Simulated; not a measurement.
**MgO: a listed cell, distorted in several ways**

Aim: see how energy, forces, stress and gap of MgO answer to moves of single atoms, random distortions, distortions that keep the symmetry, other functionals. Nothing is relaxed unless a step says so.

Computed with an electronic-structure code (DFT PBEsol, scalar-relativistic, plane waves, PAW, unless a step's input says otherwise).

## 1. The system as given

Symmetry: P6_3mc, No. 186, hexagonal system. Conventional cell: a = 3.308 Å, b = 3.308 Å, c = 4.983 Å, α = 90.00°, β = 90.00°, γ = 120.00°. Mg (site symmetry 3m) has 4 O at 1.97 to 1.99 Å as nearest neighbours. O (site symmetry 3m) has 4 Mg at 1.97 to 1.99 Å as nearest neighbours.

Structure file:

```xyz
4
Lattice="3.3078 0.0000 0.0000 -1.6539 2.8646 0.0000 0.0000 0.0000 4.9829" Properties=species:S:1:pos:R:3 pbc="T T T"
Mg    0.0000    1.9098    0.0108
Mg    1.6539    0.9549    2.5022
O     0.0000    1.9098    2.0053
O     1.6539    0.9549    4.4968
```

The structure comes from the Materials Project (structure only).

## 2. Functional and cell changed: PBE

The change: strain xx, yy, zz, yz, xz, xy = +0.4, +0.4, +1.9, +0.0, +0.0, +0.0 %; atoms moved by 0.15 Å root mean square, at most 0.15 Å.

input.yaml reads:

```yaml
crystal:
  lattice:
    - [3.3225066386, 0.0, 0.0]
    - [-1.6612533193, 2.8773751532, 0.0]
    - [0.0, 0.0, 5.0797987185]
  atoms:
    - { symbol: Mg, position: [0.33333333, 0.66666667, -0.0279433228] }
    - { symbol: Mg, position: [0.66666667, 0.33333333, 0.4720566772] }
    - { symbol: O, position: [0.33333333, 0.66666667, 0.4325433228] }
    - { symbol: O, position: [0.66666667, 0.33333333, 0.9325433228] }
basis:
  ecutwfc: 420
kpoints:
  mp_grid: { grid: [9, 9, 6] }
hamiltonian:
  xc: pbe
scf:
  occupations: { method: gaussian, width: 0.02 }
output:
  forces: true
  stress: true
  eigenvalues: true
```

Standard output (excerpt; [...] marks lines left out):

```text
Warning: RAYON_NUM_THREADS=1 ignored (pool sized by the plan → 1); use --threads N
[...]
Pseudopotentials: kind: paw
Pseudopotential: Mg, paw, valence charge 10, recommended cutoff 420 eV (normal), Mg.paw
Pseudopotential: O, paw, valence charge 6, recommended cutoff 420 eV (normal), O.paw
Functional definition: PBE
[...]
Crystal: 4 atoms, lattice volume = 48.563 Å³
Basis set: ecut = 420 eV, 953 PW (Γ), exchange–correlation on 48×48×72 points (8 copies of the dense FFT grid, shifted against one another)
Bands: 20, of which v1, the nominal top of the filled ones, is band 16 counted from 1 (15 counted from 0)
Symmetry: 12 space group operations
Space group: P63mc (ITA 186), of the structure as read, at distance tolerance 3.6e-5 Å
k-points: 48 of 486 (time reversal used)
[...]
SCF iter   1: F=—  HF=-4987.688659 eV  |F-HF|=—  |Δ(HF+E_count)|=         —  Δρ=1.09e-3  dr2=1.85e-4  ethr=1.77e-3  ⟨swp⟩=6.2  Hψ=4490  notcnv=0
[...]
SCF iter   6: F=-4987.689204 eV  HF=-4987.689204 eV  |F-HF|=8.33e-9  |Δ(HF+E_count)|=   7.52e-8  Δρ=5.45e-6  dr2=7.00e-9  ethr=3.13e-10  ⟨swp⟩=3.0  Hψ=3872  notcnv=0
[...]
SCF converged after 6 iterations
Free energy (F): -4987.689204 eV
[...]
E sigma→0 (E₀):  -4987.689204 eV
Fermi energy:    6.623530 eV
[...]
--- Forces (eV/Å), atoms counted from 1 ---
  atom   1  Mg    -0.00000000    -0.00000000     0.50618207
  atom   2  Mg    -0.00000000     0.00000000     0.50618207
  atom   3  O     -0.00000000     0.00000000    -0.50624283
  atom   4  O      0.00000000    -0.00000000    -0.50624283
[...]
--- Stress (GPa, compression-positive) ---
        7.638570      -0.000000      -0.000000
       -0.000000       7.638570       0.000000
       -0.000000       0.000000      -9.598361
  P = ⅓ Tr σ = 1.8929 GPa (18.929 kbar)
--- Band table (eV; the first three rows and the last of 48) ---
  k-point 0: bands = ["-67.1848", "-67.1815", "-34.0199", "-33.9852", "-33.9086", "-33.9086", "-33.9020", "-33.9020", "-11.3633", "-10.6256", "1.6775", "3.9287", "3.9287", "4.2696", "4.2696", "5.1608", "8.0863", "13.5488", "14.8215", "19.0080"]
[...]
```

It took 6.8 s on 1 thread of an x86-64 CPU, shared host; peak memory 0.38 GiB.

## 3. A change within the space group

What differs from the listed cell: strain xx, yy, zz, yz, xz, xy = +6.7, +6.7, -2.3, +0.0, +0.0, +0.0 %; atoms moved by 0.06 Å root mean square, at most 0.06 Å.

input.yaml reads:

```yaml
crystal:
  lattice:
    - [3.5290779359, 0.0, 0.0]
    - [-1.764538968, 3.0562711444, 0.0]
    - [0.0, 0.0, 4.8677771034]
  atoms:
    - { symbol: Mg, position: [0.33333333, 0.66666667, 0.0142009651] }
    - { symbol: Mg, position: [0.66666667, 0.33333333, 0.5142009651] }
    - { symbol: O, position: [0.33333333, 0.66666667, 0.3903990349] }
    - { symbol: O, position: [0.66666667, 0.33333333, 0.8903990349] }
basis:
  ecutwfc: 420
kpoints:
  mp_grid: { grid: [9, 9, 6] }
hamiltonian:
  xc: pbesol
scf:
  occupations: { method: gaussian, width: 0.02 }
output:
  forces: true
  stress: true
  eigenvalues: true
```

Standard output (excerpt; [...] marks lines left out):

```text
Warning: RAYON_NUM_THREADS=1 ignored (pool sized by the plan → 1); use --threads N
[...]
[... 3 set-up lines as earlier in the session ...]
Functional definition: PBEsol
[...]
Crystal: 4 atoms, lattice volume = 52.503 Å³
Basis set: ecut = 420 eV, 995 PW (Γ), exchange–correlation on 48×48×72 points (8 copies of the dense FFT grid, shifted against one another)
Bands: 20, of which v1, the nominal top of the filled ones, is band 16 counted from 1 (15 counted from 0)
[... 1 set-up line as earlier in the session ...]
Space group: P63mc (ITA 186), of the structure as read, at distance tolerance 3.7e-5 Å
k-points: 48 of 486 (time reversal used)
[...]
SCF iter   6: F=-4950.661198 eV  HF=-4950.661198 eV  |F-HF|=1.49e-8  |Δ(HF+E_count)|=   7.84e-7  Δρ=4.96e-6  dr2=1.27e-8  ethr=3.13e-10  ⟨swp⟩=5.3  Hψ=3911  notcnv=0
[...]
SCF converged after 6 iterations
Free energy (F): -4950.661198 eV
[...]
E sigma→0 (E₀):  -4950.661198 eV
Fermi energy:    5.350865 eV
[...]
--- Forces (eV/Å), atoms counted from 1 ---
  atom   1  Mg    -0.00000000    -0.00000000    -2.03013175
  atom   2  Mg     0.00000000     0.00000000    -2.03013175
  atom   3  O     -0.00000000    -0.00000000     2.03014716
  atom   4  O      0.00000000     0.00000000     2.03014716
[...]
--- Stress (GPa, compression-positive) ---
      -15.350020      -0.000000      -0.000000
       -0.000000     -15.350020       0.000000
       -0.000000       0.000000      13.308206
  P = ⅓ Tr σ = -5.7973 GPa (-57.973 kbar)
--- Band table (eV; the first three rows and the last of 48) ---
  k-point 0: bands = ["-67.8483", "-67.8445", "-34.8224", "-34.7974", "-34.7974", "-34.7881", "-34.7881", "-34.7802", "-11.8958", "-11.1013", "1.1460", "3.1693", "3.1693", "3.6099", "3.6099", "3.9198", "6.7820", "11.4513", "13.8674", "16.4728"]
[...]
```

Run time: 5.1 s. Hardware: 1 thread of an x86-64 CPU, shared host; peak memory 0.39 GiB.

## 4. Random moves and strain, cell strained

Against the listed cell: strain xx, yy, zz, yz, xz, xy = -3.4, -2.4, -2.7, -0.4, +0.6, +1.0 %; atoms moved by 0.06 Å root mean square, at most 0.08 Å.

input.yaml reads:

```yaml
crystal:
  lattice:
    - [3.1963145651, 0.0330778699, 0.0196813326]
    - [-1.569511007, 2.7796526732, -0.0219293946]
    - [0.0296481459, -0.0210277606, 4.8493902701]
  atoms:
    - { symbol: Mg, position: [0.3343057748, 0.6683213354, 0.0032795739] }
    - { symbol: Mg, position: [0.6895261853, 0.3400776622, 0.4947062216] }
    - { symbol: O, position: [0.3206557415, 0.6605751277, 0.416115078] }
    - { symbol: O, position: [0.6555122984, 0.3310258747, 0.8950991264] }
basis:
  ecutwfc: 420
kpoints:
  mp_grid: { grid: [9, 9, 6] }
hamiltonian:
  xc: pbesol
scf:
  occupations: { method: gaussian, width: 0.02 }
output:
  forces: true
  stress: true
  eigenvalues: true
  populations: true
```

Standard output (excerpt; [...] marks lines left out):

```text
Warning: RAYON_NUM_THREADS=1 ignored (pool sized by the plan → 1); use --threads N
[...]
[... 4 set-up lines as earlier in the session ...]
[...]
Crystal: 4 atoms, lattice volume = 43.334 Å³
Basis set: ecut = 420 eV, 863 PW (Γ), exchange–correlation on 48×48×72 points (8 copies of the dense FFT grid, shifted against one another)
Bands: 20, of which v1, the nominal top of the filled ones, is band 16 counted from 1 (15 counted from 0)
Symmetry: 1 space group operations
Space group: P1 (ITA 1), of the structure as read, at distance tolerance 3.5e-5 Å
k-points: 244 of 486 (time reversal used)
[...]
E sigma→0 (E₀):  -4950.979741 eV
Fermi energy:    7.704735 eV
[...]
--- Forces (eV/Å), atoms counted from 1 ---
  atom   1  Mg    -0.65420616     0.07863028    -0.16275535
  atom   2  Mg    -1.42220140    -0.81490592     0.58171396
  atom   3  O      1.33240811     0.81671517    -1.08468914
  atom   4  O      0.74400823    -0.08043030     0.66567630
[...]
--- Stress (GPa, compression-positive) ---
       19.080854       1.377068      -3.617230
        1.377067      13.419032      -0.361460
       -3.617230      -0.361460       8.033390
  P = ⅓ Tr σ = 13.5111 GPa (135.111 kbar)
--- Band table (eV; the first three rows and the last of 244) ---
  k-point 0: bands = ["-65.4125", "-65.1991", "-32.3934", "-32.3539", "-32.3462", "-32.1797", "-32.1420", "-32.1302", "-10.6979", "-9.6746", "2.1927", "4.8376", "4.9902", "5.3128", "5.3820", "5.8398", "9.5697", "14.9064", "16.6692", "20.2143"]
[...]
--- Löwdin populations: 4 sites ---
  site symbol       q [e]
     0     Mg      8.4705
     1     Mg      8.4568
     2      O      7.4004
     3      O      7.3976
  spilling = 0.008587 (of n_electrons = 32.000000)
```

It took 32 s on 1 thread of an x86-64 CPU, shared host; peak memory 0.51 GiB.

Per atom:

| atom | Löwdin electrons |
| --- | --- |
| Mg1 | 8.47 |
| Mg2 | 8.46 |
| O3 | 7.40 |
| O4 | 7.40 |

The Löwdin counts miss 0.27 of the 32 electrons, which the atomic orbitals do not span, so they are no charges.

## 5. A distortion that keeps the symmetry

The change: strain xx, yy, zz, yz, xz, xy = +2.4, +2.4, +5.4, +0.0, +0.0, +0.0 %; atoms moved by 0.06 Å root mean square, at most 0.06 Å.

input.yaml reads:

```yaml
crystal:
  lattice:
    - [3.3878354316, 0.0, 0.0]
    - [-1.6939177158, 2.9339515476, 0.0]
    - [0.0, 0.0, 5.2529538565]
  atoms:
    - { symbol: Mg, position: [0.33333333, 0.66666667, 0.0142009651] }
    - { symbol: Mg, position: [0.66666667, 0.33333333, 0.5142009651] }
    - { symbol: O, position: [0.33333333, 0.66666667, 0.3903990349] }
    - { symbol: O, position: [0.66666667, 0.33333333, 0.8903990349] }
basis:
  ecutwfc: 420
kpoints:
  mp_grid: { grid: [9, 9, 6] }
hamiltonian:
  xc: pbesol
scf:
  occupations: { method: gaussian, width: 0.02 }
output:
  forces: true
  stress: true
  eigenvalues: true
```

Standard output (excerpt; [...] marks lines left out):

```text
Warning: RAYON_NUM_THREADS=1 ignored (pool sized by the plan → 1); use --threads N
[...]
[... 4 set-up lines as earlier in the session ...]
[...]
Crystal: 4 atoms, lattice volume = 52.213 Å³
Basis set: ecut = 420 eV, 1049 PW (Γ), exchange–correlation on 48×48×72 points (8 copies of the dense FFT grid, shifted against one another)
Bands: 20, of which v1, the nominal top of the filled ones, is band 16 counted from 1 (15 counted from 0)
[... 2 set-up lines as earlier in the session ...]
k-points: 48 of 486 (time reversal used)
[...]
SCF iter   6: F=-4951.101104 eV  HF=-4951.101104 eV  |F-HF|=1.55e-8  |Δ(HF+E_count)|=   9.95e-7  Δρ=5.61e-6  dr2=1.41e-8  ethr=3.13e-10  ⟨swp⟩=5.4  Hψ=3896  notcnv=0
[...]
SCF converged after 6 iterations
Free energy (F): -4951.101104 eV
[...]
E sigma→0 (E₀):  -4951.101104 eV
Fermi energy:    5.357027 eV
[...]
--- Forces (eV/Å), atoms counted from 1 ---
  atom   1  Mg    -0.00000000     0.00000000    -0.46482778
  atom   2  Mg     0.00000000    -0.00000000    -0.46482778
  atom   3  O     -0.00000000     0.00000000     0.46484065
  atom   4  O      0.00000000     0.00000000     0.46484065
[...]
--- Stress (GPa, compression-positive) ---
      -10.577215       0.000000      -0.000000
        0.000000     -10.577215      -0.000000
       -0.000000      -0.000000      -5.023889
  P = ⅓ Tr σ = -8.7261 GPa (-87.261 kbar)
--- Band table (eV; the first three rows and the last of 48) ---
  k-point 0: bands = ["-67.7817", "-67.7793", "-34.7478", "-34.7268", "-34.7268", "-34.7214", "-34.7214", "-34.7148", "-11.8367", "-11.1883", "0.9568", "3.4411", "3.4411", "3.7101", "3.7101", "3.8359", "6.8781", "11.6105", "13.2589", "17.5073"]
[...]
```

Wall time 4.5 s (1 thread of an x86-64 CPU, shared host); peak memory 0.39 GiB.

## 6. A single atom displaced

What differs from the listed cell: atom 2 (Mg) moved by 0.09 Å.

input.yaml reads:

```yaml
crystal:
  lattice:
    - [3.3077869865, 0.0, 0.0]
    - [-1.6538934933, 2.8646275606, 0.0]
    - [0.0, 0.0, 4.98288167]
  atoms:
    - { symbol: Mg, position: [0.33333333, 0.66666667, 0.00215974] }
    - { symbol: Mg, position: [0.6416740941, 0.3190941317, 0.4912764794] }
    - { symbol: O, position: [0.33333333, 0.66666667, 0.40244026] }
    - { symbol: O, position: [0.66666667, 0.33333333, 0.90244026] }
basis:
  ecutwfc: 420
kpoints:
  mp_grid: { grid: [9, 9, 6] }
hamiltonian:
  xc: pbesol
scf:
  occupations: { method: gaussian, width: 0.02 }
output:
  forces: true
  stress: true
  eigenvalues: true
  populations: true
```

Standard output (excerpt; [...] marks lines left out):

```text
Warning: RAYON_NUM_THREADS=1 ignored (pool sized by the plan → 1); use --threads N
[...]
[... 4 set-up lines as earlier in the session ...]
[...]
Crystal: 4 atoms, lattice volume = 47.216 Å³
Basis set: ecut = 420 eV, 929 PW (Γ), exchange–correlation on 48×48×72 points (8 copies of the dense FFT grid, shifted against one another)
Bands: 20, of which v1, the nominal top of the filled ones, is band 16 counted from 1 (15 counted from 0)
[... 1 set-up line as earlier in the session ...]
Space group: P1 (ITA 1), of the structure as read, at distance tolerance 3.6e-5 Å
k-points: 244 of 486 (time reversal used)
[...]
E sigma→0 (E₀):  -4951.235010 eV
Fermi energy:    6.638150 eV
[...]
--- Forces (eV/Å), atoms counted from 1 ---
  atom   1  Mg    -0.03187451    -0.02307071    -0.25536744
  atom   2  Mg     0.58098346     0.43044948     0.59728819
  atom   3  O     -0.49640388    -0.37088682    -0.21695870
  atom   4  O     -0.05270707    -0.03649306    -0.12495188
[...]
--- Stress (GPa, compression-positive) ---
        0.250566      -1.701219       0.598786
       -1.701222       2.672528       0.454613
        0.598786       0.454615      -1.390322
  P = ⅓ Tr σ = 0.5109 GPa (5.109 kbar)
--- Band table (eV; the first three rows and the last of 244) ---
  k-point 0: bands = ["-66.5440", "-66.4443", "-33.5263", "-33.4865", "-33.4707", "-33.4133", "-33.3810", "-33.3796", "-11.2551", "-10.3875", "1.6297", "4.0645", "4.1563", "4.5086", "4.5414", "4.9891", "8.2872", "13.3995", "15.1686", "18.9193"]
[...]
--- Löwdin populations: 4 sites ---
  site symbol       q [e]
     0     Mg      8.4743
     1     Mg      8.4707
     2      O      7.3889
     3      O      7.3801
  spilling = 0.008939 (of n_electrons = 32.000000)
```

Wall time 22 s (1 thread of an x86-64 CPU, shared host); peak memory 0.52 GiB.

Site by site:

| atom | Löwdin electrons |
| --- | --- |
| Mg1 | 8.47 |
| Mg2 | 8.47 |
| O3 | 7.39 |
| O4 | 7.38 |

The Löwdin counts miss 0.29 of the 32 electrons, which the atomic orbitals do not span, so they are no charges.

## 7. Summary of results

| step | case | energy (meV/atom) | pressure (GPa) | largest force (eV/Å) | gap on the mesh (eV) |
| --- | --- | --- | --- | --- | --- |
| 2 | functional and cell changed: PBE | n/a | 1.9 | 0.51 | 2.93 |
| 3 | a change within the space group | +0.0 | -5.8 | 2.03 | 2.86 |
| 4 | random moves and strain, cell strained | -79.6 | 13.5 | 1.90 | 3.73 |
| 5 | a distortion that keeps the symmetry | -110.0 | -8.7 | 0.46 | 3.04 |
| 6 | a single atom displaced | -143.5 | 0.5 | 0.94 | 3.30 |

Energies are counted from step 3, with the smearing taken to zero. Other atoms or functionals have another zero of energy (n/a). 

**Reading.** Among the distorted cells of the listed formula and level the largest force, 2.03 eV/Å, comes in step 3, shared by 4 atoms. Among the distorted cells of the listed formula and level the gap runs from 2.86 eV to 3.73 eV.

These are semilocal Kohn-Sham gaps, which aren't the measured quantity. Such gaps usually fall short of the measured ones.
